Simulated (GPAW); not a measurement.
# TmMnIn (P-6m2) in GPAW: equation of state

Aim: energy against volume of TmMnIn in PBE, for its equilibrium volume and stiffness.

Program: GPAW 26.7.0. These are calculated values, not measurements. Logs are shortened: lines on timing, memory, paths and dates and some standing lists are left out, and cuts for length are marked. The log counts tension as positive stress, the text compression.

### 1 The crystal as given

The structure is hexagonal, space group P-6m2 (No. 187). Conventional cell: a = 4.748 Å, b = 4.748 Å, c = 3.468 Å, α = 90.00°, β = 90.00°, γ = 120.00°. Around Tm (site symmetry -6m2) lie 6 In at 3.24 Å and 6 Mn at 3.24 Å and 2 Tm at 3.47 Å. In (site symmetry -6m2) has 3 Mn at 2.74 Å as nearest neighbours. Around Mn (site symmetry -6m2) lie 3 In at 2.74 Å.

The cell comes from a database or a generator and needn't be the stable form of this composition.

### 2 Equation of state, PBE, collinear spin, ferromagnetic start

Contents of run.py:

```python
from ase.eos import EquationOfState
from ase.io import Trajectory, read
from ase.units import GPa
from gpaw import GPAW, PW

atoms = read('TmMnIn.xyz')
atoms.set_initial_magnetic_moments([2.0, 0.0, 4.0])

traj = Trajectory('eos.traj', 'w')
volumes, energies = [], []
for x in [0.94, 0.96, 0.98, 1.0, 1.02, 1.04, 1.06]:
    a = atoms.copy()
    a.set_cell(atoms.cell * x**(1 / 3), scale_atoms=True)
    calc = GPAW(mode=PW(800),
                xc='PBE',
                kpts={'size': (7, 7, 8), 'gamma': True},
                occupations={'name': 'fermi-dirac', 'width': 0.05},
                nbands=45,
                convergence={'density': 1e-05, 'energy': 1e-05},
                maxiter=150,
                txt=f'eos-{x:.2f}.txt')
    a.calc = calc
    energies.append(a.get_potential_energy(force_consistent=True))
    volumes.append(a.get_volume())
    p = -a.get_stress()[:3].mean() / GPa
    calc.write(f'eos-{x:.2f}.gpw')
    traj.write(a)
    print(f'{x:.2f} {volumes[-1]:10.4f} A^3 {energies[-1]:14.6f} eV {p:9.3f} GPa', flush=True)

v0, e0, B = EquationOfState(volumes, energies, eos='birchmurnaghan').fit()
print(f'V0 = {v0:.4f} A^3, E0 = {e0:.6f} eV, B0 = {B / GPa:.2f} GPa')
```

Contents of TmMnIn.xyz:

```xyz
3
Lattice="4.7482601873 0.0000000000 0.0000000000 -2.3741300936 4.1121139459 0.0000000000 0.0000000000 0.0000000000 3.4683160000" Properties=species:S:1:pos:R:3 pbc="T T T"
Tm     2.3741300939      1.3707046485      0.0000000000
In    -0.0000000002      2.7414092974      1.7341580000
Mn     0.0000000000      0.0000000000      1.7341580000
```

Potentials or basis: GPAW PAW data sets (gpaw-data 1.2.1), pw.

On the command line:

```sh
OMP_NUM_THREADS=1 python run.py
```

Output:

```text
__  _  _
 | _ |_)|_||  |
 |__||  | ||/\| - 26.7.0

Input parameters:
  mode=PW(ecut=800.0),
  convergence={'density': 1e-05, 'energy': 1e-05},
  kpts=MonkhorstPack(size=(7, 7, 8), gamma=True),
  maxiter=150,
  nbands=45,
  occupations=Occupations(name='fermi-dirac', width=0.05),
  xc=XC(name='PBE')

Diagonalizing LCAO Hamiltonian
Converting LCAO to pw mode

         In
       Mn

              Tm

Atoms  # Å, Bohr magnetons
|   | symbol |         x |        y |        z |    initial magnetic moments |
|---|--------|-----------|----------|----------|-----------------------------|
| 0 |     Tm |  2.325665 | 1.342723 | 0.000000 | ( 0.0000,  0.0000,  2.0000) |
| 1 |     In | -0.000000 | 2.685446 | 1.698757 | ( 0.0000,  0.0000,  0.0000) |
| 2 |     Mn |  0.000000 | 0.000000 | 1.698757 | ( 0.0000,  0.0000,  4.0000) |

Unit cell  # Å
| periodic |         x |        y |        z |  lengths |     angles |
|----------|-----------|----------|----------|----------|------------|
|      yes |  4.651330 | 0.000000 | 0.000000 | 4.651330 |  90.000000 |
|      yes | -2.325665 | 4.028170 | 0.000000 | 4.651330 |  90.000000 |
|      yes |  0.000000 | 0.000000 | 3.397514 | 3.397514 | 120.000000 |

Number of symmetries: 12
Symmetry operations  # r_c * U_cc + t_c -> r_c
|    | kind |            matrix            |
|----|------|------------------------------|
|  0 |  σ   |  1, 1, 0,  0,-1, 0,  0, 0, 1 |
|  1 |  C2  |  1, 1, 0,  0,-1, 0,  0, 0,-1 |
|  2 |  E   |  1, 0, 0,  0, 1, 0,  0, 0, 1 |
|  3 |  σ   |  1, 0, 0,  0, 1, 0,  0, 0,-1 |
|  4 |  C3  |  0, 1, 0, -1,-1, 0,  0, 0, 1 |
|  5 |  S3  |  0, 1, 0, -1,-1, 0,  0, 0,-1 |
|  6 |  σ   |  0,-1, 0, -1, 0, 0,  0, 0, 1 |
|  7 |  C2  |  0,-1, 0, -1, 0, 0,  0, 0,-1 |
|  8 |  σ   | -1, 0, 0,  1, 1, 0,  0, 0, 1 |
|  9 |  C2  | -1, 0, 0,  1, 1, 0,  0, 0,-1 |
| 10 |  C3  | -1,-1, 0,  1, 0, 0,  0, 0, 1 |
| 11 |  S3  | -1,-1, 0,  1, 0, 0,  0, 0,-1 |

BZ-sampling:
  Number of BZ points: 392
  Number of IBZ points: 40

  Monkhorst-Pack size: [7, 7, 8]
  Monkhorst-Pack shift: [0.0, 0.0, 0.0625]

K-points  # in reciprocal-cell coordinates
|     |                                coordinates |     weight |
|-----|--------------------------------------------|------------|
|   0 | (  0.00000000,   0.00000000,   0.00000000) | 0.00255102 |
|   1 | (  0.00000000,   0.00000000,   0.12500000) | 0.00510204 |
|   2 | (  0.00000000,   0.00000000,   0.25000000) | 0.00510204 |
|   3 | (  0.00000000,   0.00000000,   0.37500000) | 0.00510204 |
|   4 | (  0.00000000,   0.00000000,   0.50000000) | 0.00255102 |
|   5 | (  0.14285714,   0.00000000,   0.00000000) | 0.01530612 |
|   6 | (  0.14285714,   0.00000000,   0.12500000) | 0.03061224 |
|   7 | (  0.14285714,   0.00000000,   0.25000000) | 0.03061224 |
|   8 | (  0.14285714,   0.00000000,   0.37500000) | 0.03061224 |
|   9 | (  0.14285714,   0.00000000,   0.50000000) | 0.01530612 |
| ... |                                            |            |
|  39 | (  0.42857143,   0.42857143,   0.50000000) | 0.01530612 |

Plane wave coefficients: 3294
Cutoff: 800.0 eV

Spin-components: 2 (collinear spins)
Bands:           45
Projectors:      20
Spin-degeneracy: 1
Datatype:        complex128

Parallelization:
  kpt:    1
  domain: 1
  band:   1

Density:
  Valence electrons: 51.0
  Components: 2
  Grid points: [32 32 24]
  Charge: 0.0  # |e|

Potential:
  Grid points: [32 32 24]

species:
  Tm:
    name:    Thulium
    Z:       69.0
    valence: 23
    core:    46
    charge:  0.0  # [|e|]
    compensation charges:
      type: gauss
      rc: 0.35  # [Å]
      lmax: 2
    cutoffs:
      filter: 1.17  # [Å]
      core: 1.68  # [Å]
    projectors
    | kind |    occ | energy [eV] | rcut [Å] |
    |------|--------|-------------|----------|
    |   5s |  2.000 |     -53.378 |    1.164 |
    |   6s |  2.000 |      -3.876 |    1.164 |
    |   5p |  6.000 |     -26.904 |    1.164 |
    |   6p |  0.000 |      -1.121 |    1.164 |
    |   5d |  0.000 |      -0.790 |    1.164 |
    |   4f | 13.000 |      -3.087 |    1.164 |
    |    d |        |      26.422 |    1.164 |
    |    f |        |      24.124 |    1.164 |

    Using partial waves for Tm as LCAO basis

  In:
    name:    Indium
    Z:       49.0
    valence: 13
    core:    36
    charge:  0.0  # [|e|]
    compensation charges:
      type: gauss
      rc: 0.36  # [Å]
      lmax: 2
    cutoffs:
      filter: 2.09  # [Å]
      core: 2.48  # [Å]
    projectors
    | kind |    occ | energy [eV] | rcut [Å] |
    |------|--------|-------------|----------|
    |   5s |  2.000 |      -8.203 |    1.185 |
    |   5p |  1.000 |      -2.521 |    1.244 |
    |   4d | 10.000 |     -18.629 |    1.148 |
    |    s |        |      19.008 |    1.185 |
    |    p |        |      24.691 |    1.244 |
    |    d |        |       8.583 |    1.148 |

    Using partial waves for In as LCAO basis

  Mn:
    name:    Manganese
    Z:       25.0
    valence: 15
    core:    10
    charge:  0.0  # [|e|]
    compensation charges:
      type: gauss
      rc: 0.38  # [Å]
      lmax: 2
    cutoffs:
      filter: 2.14  # [Å]
      core: 0.86  # [Å]
    projectors
    | kind |    occ | energy [eV] | rcut [Å] |
    |------|--------|-------------|----------|
    |   3s |  2.000 |     -85.859 |    1.275 |
    |   4s |  2.000 |      -5.106 |    1.275 |
    |   3p |  6.000 |     -54.597 |    1.281 |
    |   4p |  0.000 |      -1.371 |    1.281 |
    |   3d |  5.000 |      -6.771 |    1.138 |
    |    d |        |      20.441 |    1.138 |

    Using partial waves for Mn as LCAO basis

Reference energy: -560677.702380  # eV

eigensolver:
  PPCG
  Converge bands: occupied
  niter=2

density mixing:
  MSR1-Mixer
  Pratt-step length: 0.05
  Maximum mixing coefficient: 0.75
  Old densities: 10
  SVD Regularization: 0.005
  Good broyden scale: 1.0
  Trust region scale: 1.0
  Backstep threshold: 4.0
  History deletion threshold: 6.0
  Fourier metric: weight=20.0, sigma=0.015

occupation numbers:
  Fermi-Dirac:
    width: 0.0500  # eV

poisson solver:
  ecut: 6400.0  # eV

xc functional:
  name: PBE with 2 nearest neighbor stencil

convergence criteria:
- Maximum integral of absolute [dens]ity change: 1e-05 electrons / valence electron
- Maximum [total energy] change in last 3 cyles: 1e-05 eV / valence electron
- Maximum integral of absolute [eigenst]ate change: 4e-08 eV^2 / valence electron
maximum number of iterations: 150

SCF iterations
|iter     | |      energy | eigst |  dens |  magmom |
|---------|-|-------------|-------|-------|---------|
|iter:   1| |  -25.556864 | +0.40 |       |  +5.8550|
|iter:   2| |  -19.944193 | -1.49 | -0.91 |  +5.7696|
|iter:   3| | -114.788902 | +0.17 | -0.97 |  +4.8582|
|iter:   4| |  -21.591408 | +0.42 | -0.25 |  +5.2689|
|iter:   5| |  -53.139268 | -0.61 | -0.98 |  +4.3626|
|iter:   6| |  -23.450255 | -1.33 | -0.31 |  +4.3624|
|iter:   7| |  -14.050653 | -1.40 | -0.41 |  +4.8502|
|iter:   8| |  -14.499256 | -2.91 | -1.58 |  +4.9227|
|iter:   9| |  -14.735395 | -4.02 | -0.93 |  +4.8939|
|iter:  10| |  -14.756972 | -5.35 | -0.84 |  +4.8831|
|iter:  11| |  -14.755552 | -5.67 | -0.84 |  +4.8747|
|iter:  12| |  -14.045977 | -2.83 | -0.84 |  +4.9207|
|iter:  13| |  -14.071396 | -3.39 | -1.46 |  +5.0118|
|iter:  14| |  -14.591130 | -2.70 | -1.50 |  +4.9947|
|iter:  15| |  -17.311894 | -1.40 | -0.94 |  +5.1115|
|iter:  16| |  -14.204435 | -1.57 | -1.03 |  +4.9684|
|iter:  17| |  -14.089696 | -2.83 | -1.22 |  +5.0686|
|iter:  18| |  -14.098073 | -3.29 | -1.97 |  +4.9889|
|iter:  19| |  -14.076528 | -3.74 | -1.58 |  +5.0428|
|iter:  20| |  -14.076166 | -5.32 | -2.21 |  +5.0448|
|iter:  21| |  -14.076188c| -4.84 | -2.41 |  +5.0484|
|iter:  22| |  -14.076209c| -5.38 | -2.22 |  +5.0562|
|iter:  23| |  -14.077147 | -5.60 | -2.59 |  +5.0543|
|iter:  24| |  -14.077250 | -5.86 | -2.93 |  +5.0485|
|iter:  25| |  -14.076479 | -5.92 | -2.94 |  +5.0439|
|iter:  26| |  -14.076968 | -6.31 | -2.88 |  +5.0415|
|iter:  27| |  -14.076965c| -6.99 | -3.52 |  +5.0367|
|iter:  28| |  -14.076906c| -7.85c| -3.78 |  +5.0356|
|iter:  29| |  -14.076913c| -7.64c| -4.56 |  +5.0353|
|iter:  30| |  -14.076910c| -7.92c| -4.79 |  +5.0352|
|iter:  31| |  -14.076910c| -8.21c| -5.18c|  +5.0351|

Converged in 31 steps
Energy contributions relative to reference atoms: (reference = -560677.702380)

Energy contributions:
  Kinetic:         -28.876536
  Coulomb:          30.073829
  Zero:              0.994164
  External:          0.000000
  Xc:              -16.205545
  Entropy:          -0.125644
  Spinorbit:         0.000000
  ----------------------------
  Free energy:     -14.139732
  Extrapolated:    -14.076910

dipole moment: (-4.465269, -9.445617, -16.157635)  # |e|*Ang

Total magnetic moment: (0.000000, 0.000000, 5.035145)

Local magnetic moments
|        x |        y |         z |
|----------|----------|-----------|
| 0.000000 | 0.000000 |  1.318801 |  # Tm   0
| 0.000000 | 0.000000 | -0.023010 |  # In   1
| 0.000000 | 0.000000 |  3.511932 |  # Mn   2

Fermi level: 8.444
Eigenvalues  # (at kpt = [0.000, 0.000, 0.000])
| band index |      eig [eV] | occ [0-1] |      eig [eV] | occ [0-1] |
|------------|---------------|-----------|---------------|-----------|
|          0 |       -72.500 |     1.000 |       -68.662 |     1.000 |
|        ... |               |           |               |           |
|         18 |         6.238 |     1.000 |         8.267 |     0.972 |
|         19 |         7.240 |     1.000 |         8.336 |     0.897 |
|         20 |         7.240 |     1.000 |         8.340 |     0.889 |
|         21 |         7.257 |     1.000 |         8.340 |     0.889 |
|         22 |         7.273 |     1.000 |         8.344 |     0.880 |
|         23 |         7.308 |     1.000 |         8.392 |     0.738 |
[... 8 lines left out ...]
|         32 |        13.599 |     0.000 |        14.112 |     0.000 |
|         33 |        14.056 |     0.000 |        14.258 |     0.000 |
|        ... |               |           |               |           |
|         44 |        24.287 |     0.000 |        24.544 |     0.000 |

No gap
No difference between direct/indirect transitions

Stress tensor  # eV/Ang^3
|         x |         y |         z |
|-----------|-----------|-----------|
| -0.048981 |  0.000000 |  0.000000 |
|  0.000000 | -0.048981 |  0.000000 |
|  0.000000 |  0.000000 | -0.029310 |

# Writing to eos-0.94.gpw (mode='')
```

Wall time 72 min (1 thread of Arm Neoverse V1, shared host); peak memory 0.71 GiB.

What came out:

* Equilibrium volume: 23.57 Å³/atom
* Bulk modulus at fixed shape and positions: 53 GPa
* Pressure derivative of the bulk modulus: 3.9

Energy against volume, from the lowest point:
| volume (Å³/atom) | energy (meV/atom) |
| --- | --- |
| 21.219 | 45.96 |
| 21.670 | 28.95 |
| 22.122 | 16.22 |
| 22.573 | 7.37 |
| 23.025 | 2.08 |
| 23.476 | 0.00 |
| 23.928 | 0.83 |

Caveat: one-centre terms of the f shell are cut off; the magnetic or orbital state may not be the lowest; the cell was scaled at fixed shape and fractional positions, which overstates the stiffness of a crystal with free parameters, most of all of layers and chains; spin-orbit coupling is left out, which moves the levels of the heavy elements; without U or exact exchange the f levels are misplaced, which can close gaps and shift moments and volumes. The state reached can hang on the start; a lower one may exist.
